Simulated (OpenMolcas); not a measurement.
# Os⁵⁺ among point charges: CASSCF and CASPT2 levels and susceptibility, part 2 of 2

Aim: the splitting of the states of Os⁵⁺ in the field of 5 point charges, its lowest levels with spin-orbit coupling and its magnetic susceptibility.

OpenMolcas 26.06; ANO-RCC-VTZP, DKH2, active space 3 electrons in 5 orbitals (5d), orbitals: per spin and parity. Surroundings: 5 point charges of -2 e arranged as a square pyramid (C4v), 2.03 Å from the ion, with the axial distance 1.847 Å. The steps go on from the part before.

## (6) CASPT2: IPEA 0.25, imaginary shift 0.1 (closed shells correlated: 4f 5s 5p)

Contents of a.inp:

```
>>> COPY JOB001 $Project.JobIph
&CASPT2
Multistate=10 1 2 3 4 5 6 7 8 9 10
NoMult
Frozen=23
IPEA=0.25
Imaginary=0.1
MaxIter=60
WThr=0.0 0.3 0.05
PrWF=0.5
NoMix
>>> COPY JOB002 $Project.JobIph
&CASPT2
Multistate=40 1 2 3 4 5 6 7 8 9 10 11 12 13 14 15 16 17 18 19 20 21 22
23 24 25 26 27 28 29 30 31 32 33 34 35 36 37 38 39 40
NoMult
Frozen=23
IPEA=0.25
Imaginary=0.1
MaxIter=60
WThr=0.0 0.3 0.05
PrWF=0.5
NoMix
```

Started as:

```console
OMP_NUM_THREADS=1 MOLCAS_MEM=1689 MOLCAS_PROJECT=a pymolcas a.inp > a.log
```

Output:

```text
Orbital specifications:
      -----------------------

      Symmetry species                           1
                                                 a
      Frozen orbitals                           23
      Inactive orbitals                         11
      Active orbitals                            5
      Secondary orbitals                        65
      Deleted orbitals                           0
      Number of basis functions                104
Type of calculation                        SS-CASPT2
      Fock operator                              state-specific
      IPEA shift                                 0.25
      Real shift                                 0.00
      Imaginary shift                            0.10
      The input orbitals will be transformed to quasi-canonical
Reference energy:      -17245.6546262692
      E2 (Non-variational):      -1.0468390517
      Shift correction:          -0.0000956932
      E2 (Variational):          -1.0469347450
      Total energy:          -17246.7015610141
      Residual norm:              0.0000009219
      Reference weight:           0.92562
      Contributions to the CASPT2 correlation energy
      Active & Virtual Only:         -0.0136952738
      One Inactive Excited:          -0.1731164202
      Two Inactive Excited:          -0.8600273578
Reference energy:      -17245.6416550637
      E2 (Non-variational):      -1.0489909430
      Shift correction:          -0.0001005913
      E2 (Variational):          -1.0490915343
      Total energy:          -17246.6907465980
      Residual norm:              0.0000000759
      Reference weight:           0.92486
      Contributions to the CASPT2 correlation energy
      Active & Virtual Only:         -0.0144042346
      One Inactive Excited:          -0.1731713497
      Two Inactive Excited:          -0.8614153587
::    CASPT2 Root  1     Total energy: -17246.70156101
::    CASPT2 Root  2     Total energy: -17246.69074660
::    CASPT2 Root  3     Total energy: -17246.69074660
::    CASPT2 Root  4     Total energy: -17246.68892593
::    CASPT2 Root  5     Total energy: -17246.66355209
::    CASPT2 Root  6     Total energy: -17246.65373528
::    CASPT2 Root  7     Total energy: -17246.65373528
::    CASPT2 Root  8     Total energy: -17246.61337280
::    CASPT2 Root  9     Total energy: -17246.59560759
::    CASPT2 Root 10     Total energy: -17246.59560757
Orbital specifications:
      -----------------------

      Symmetry species                           1
                                                 a
      Frozen orbitals                           23
      Inactive orbitals                         11
      Active orbitals                            5
      Secondary orbitals                        65
      Deleted orbitals                           0
      Number of basis functions                104
Type of calculation                        SS-CASPT2
      Fock operator                              state-specific
      IPEA shift                                 0.25
      Real shift                                 0.00
      Imaginary shift                            0.10
      The input orbitals will be transformed to quasi-canonical
Reference energy:      -17245.5870408381
      E2 (Non-variational):      -1.0558205755
      Shift correction:          -0.0001096712
      E2 (Variational):          -1.0559302467
      Total energy:          -17246.6429710848
      Residual norm:              0.0000000723
      Reference weight:           0.92328
      Contributions to the CASPT2 correlation energy
      Active & Virtual Only:         -0.0229237311
      One Inactive Excited:          -0.1702275544
      Two Inactive Excited:          -0.8626692899
Reference energy:      -17245.5870408381
      E2 (Non-variational):      -1.0558205713
      Shift correction:          -0.0001096712
      E2 (Variational):          -1.0559302425
      Total energy:          -17246.6429710806
      Residual norm:              0.0000000723
      Reference weight:           0.92328
      Contributions to the CASPT2 correlation energy
      Active & Virtual Only:         -0.0229237262
      One Inactive Excited:          -0.1702275552
      Two Inactive Excited:          -0.8626692899
::    CASPT2 Root  1     Total energy: -17246.64297108
::    CASPT2 Root  2     Total energy: -17246.64297108
::    CASPT2 Root  3     Total energy: -17246.63961007
::    CASPT2 Root  4     Total energy: -17246.63806420
::    CASPT2 Root  5     Total energy: -17246.63843234
::    CASPT2 Root  6     Total energy: -17246.62874043
::    CASPT2 Root  7     Total energy: -17246.62874043
::    CASPT2 Root  8     Total energy: -17246.63011619
::    CASPT2 Root  9     Total energy: -17246.62490811
::    CASPT2 Root 10     Total energy: -17246.62490813
::    CASPT2 Root 11     Total energy: -17246.62633170
::    CASPT2 Root 12     Total energy: -17246.62350690
::    CASPT2 Root 13     Total energy: -17246.62418849
::    CASPT2 Root 14     Total energy: -17246.61982523
::    CASPT2 Root 15     Total energy: -17246.60977791
::    CASPT2 Root 16     Total energy: -17246.60977790
::    CASPT2 Root 17     Total energy: -17246.59781616
::    CASPT2 Root 18     Total energy: -17246.59426446
::    CASPT2 Root 19     Total energy: -17246.59207554
::    CASPT2 Root 20     Total energy: -17246.58278152
::    CASPT2 Root 21     Total energy: -17246.58278151
::    CASPT2 Root 22     Total energy: -17246.58245253
::    CASPT2 Root 23     Total energy: -17246.58245254
::    CASPT2 Root 24     Total energy: -17246.57747021
::    CASPT2 Root 25     Total energy: -17246.56070725
::    CASPT2 Root 26     Total energy: -17246.55327567
::    CASPT2 Root 27     Total energy: -17246.55457445
::    CASPT2 Root 28     Total energy: -17246.55457445
::    CASPT2 Root 29     Total energy: -17246.55524349
::    CASPT2 Root 30     Total energy: -17246.53930201
```

This run took 80 s in all on 1 thread of Arm Neoverse V1, shared host.

SS-CASPT2: lowest energy less the reference's lowest, -1.0469 hartree; reference weights 0.915 to 0.926.

States without spin-orbit coupling:

| state | degeneracy | E (cm-1) | free-ion L (%) |
| --- | --- | --- | --- |
| quartet | 1 | 0 | F (100) |
| quartet | 2 | 2373 | F (96) |
| quartet | 1 | 2773 | F (54) |
| quartet | 1 | 8342 | F (100) |
| quartet | 2 | 10497 | F (98) |
| doublet | 2 | 12859 | G (34) |
| doublet | 1 | 13597 | G (76) |
| doublet | 1 | 13855 | H (59) |
| doublet | 1 | 13936 | G (64) |
| doublet | 1 | 15680 | H (68) |
| doublet | 2 | 15982 | G (57) |
| doublet | 1 | 16511 | H (50) |
| doublet | 2 | 16823 | G (46) |
| doublet | 1 | 16981 | G (74) |
| doublet | 1 | 17131 | G (92) |
| doublet | 1 | 17939 | D (57) |
| quartet | 1 | 19355 | P (54) |
| doublet | 2 | 20144 | P (38) |
| doublet | 1 | 22769 | P (75) |
| quartet | 2 | 23254 | P (94) |
| doublet | 1 | 23549 | D (61) |
| doublet | 1 | 24029 | D (50) |
| doublet | 2 | 26069 | H (64) |
| doublet | 2 | 26141 | H (47) |

With spin-orbit coupling:

```json
{"E (cm-1)": "0", "Degeneracy": "2", "2S+1": "4", "g": "0.87 0.94 0.94"}
{"E (cm-1)": "2310", "Degeneracy": "2", "2S+1": "4", "g": "0.87 0.87 0.94"}
{"E (cm-1)": "6700", "Degeneracy": "2", "2S+1": "4", "g": "0.05 2.60 2.60"}
{"E (cm-1)": "7840", "Degeneracy": "2", "2S+1": "4", "g": "1.17 3.17 3.17"}
{"E (cm-1)": "8130", "Degeneracy": "2", "2S+1": "4", "g": "0.62 0.96 0.96"}
{"E (cm-1)": "11140", "Degeneracy": "2", "2S+1": "4", "g": "0.52 4.09 4.09"}
{"E (cm-1)": "11570", "Degeneracy": "2", "2S+1": "4", "g": "0.31 3.36 3.36"}
{"E (cm-1)": "12820", "Degeneracy": "2", "2S+1": "4", "g": "1.68 3.48 3.48"}
{"E (cm-1)": "13740", "Degeneracy": "2", "2S+1": "4", "g": "1.37 1.37 1.97"}
{"E (cm-1)": "15720", "Degeneracy": "2", "2S+1": "4", "g": "0.77 0.77 3.09"}
{"E (cm-1)": "16120", "Degeneracy": "2", "2S+1": "2", "g": "0.23 0.23 1.51"}
{"E (cm-1)": "17040", "Degeneracy": "2", "2S+1": "2", "g": "2.36 2.36 4.23"}
{"E (cm-1)": "17480", "Degeneracy": "2", "2S+1": "2", "g": "0.63 0.63 4.52"}
{"E (cm-1)": "19000", "Degeneracy": "2", "2S+1": "2", "g": "2.64 2.64 2.64"}
{"E (cm-1)": "19610", "Degeneracy": "2", "2S+1": "4", "g": "2.15 2.15 4.79"}
{"E (cm-1)": "20570", "Degeneracy": "2", "2S+1": "2", "g": "1.08 1.08 2.52"}
{"E (cm-1)": "21500", "Degeneracy": "2", "2S+1": "2", "g": "1.82 1.98 1.98"}
{"E (cm-1)": "22200", "Degeneracy": "2", "2S+1": "2", "g": "1.49 1.49 2.08"}
{"E (cm-1)": "22840", "Degeneracy": "2", "2S+1": "2", "g": "1.96 1.96 2.26"}
{"E (cm-1)": "24050", "Degeneracy": "2", "2S+1": "2", "g": "0.06 3.00 3.00"}
{"E (cm-1)": "24910", "Degeneracy": "2", "2S+1": "2", "g": "2.08 2.08 2.66"}
{"E (cm-1)": "25100", "Degeneracy": "2", "2S+1": "2", "g": "1.23 2.80 2.80"}
{"E (cm-1)": "25710", "Degeneracy": "2", "2S+1": "2", "g": "1.01 1.22 1.22"}
{"E (cm-1)": "26720", "Degeneracy": "2", "2S+1": "2", "g": "1.25 1.25 3.24"}
```

Powder χT (cm³ K/mol): 0.08 at 2 K, 0.08 at 5 K, 0.08 at 10 K, 0.08 at 20 K, 0.08 at 50 K, 0.09 at 100 K, 0.09 at 150 K, 0.10 at 200 K, 0.10 at 250 K, 0.10 at 300 K.

## (7) The methods side by side

A. CASSCF
B. SS-CASPT2, IPEA 0.25, imaginary shift 0.1 (closed shells correlated: 4f 5s 5p)

```
method  ground state  first state of that spin (cm-1)  first gap with spin-orbit (cm-1)  χT at 300 K
     A       quartet                     quartet 2847                            2135.0         0.11
     B       quartet                     quartet 2373                            2311.9         0.10
```

## (8) Outcome

This closing draws on all 2 parts.

```
                                            quantity                                                                           value
                                              method  SS-CASPT2, IPEA 0.25, imaginary shift 0.1 (closed shells correlated: 4f 5s 5p)
                              spin-free ground state                                             quartet, 1-fold in its orbital part
first state of the same spin within the active space                                                            quartet at 2370 cm⁻¹
                                        lowest level                                                    2-fold, g = 0.87, 0.94, 0.94
                                          next level                                                                     2311.9 cm⁻¹
                                         χT at 300 K                                                                  0.10 cm³ K/mol
                           effective moment at 300 K                                                                         0.91 μB
```

Cost by method:

```
                                                 method  time of its own steps  time with the reference
                                              A. CASSCF                   23 s                     23 s
B. SS-CASPT2, IPEA 0.25, imaginary shift 0.1, +4f 5s 5p                   80 s                  1.7 min
```

Times are of one thread on a shared host.

The spin-free ground state (quartet) comes to 100 % from free-ion F terms and keeps the highest spin of the shell. χT at 300 K is 0.10, against 1.88 cm³ K/mol for the spin alone, so spin-orbit coupling lowers it. The field of point charges can differ much from that of real complexes. Point charges carry no covalency, so the field is a model and not that of real ligands.
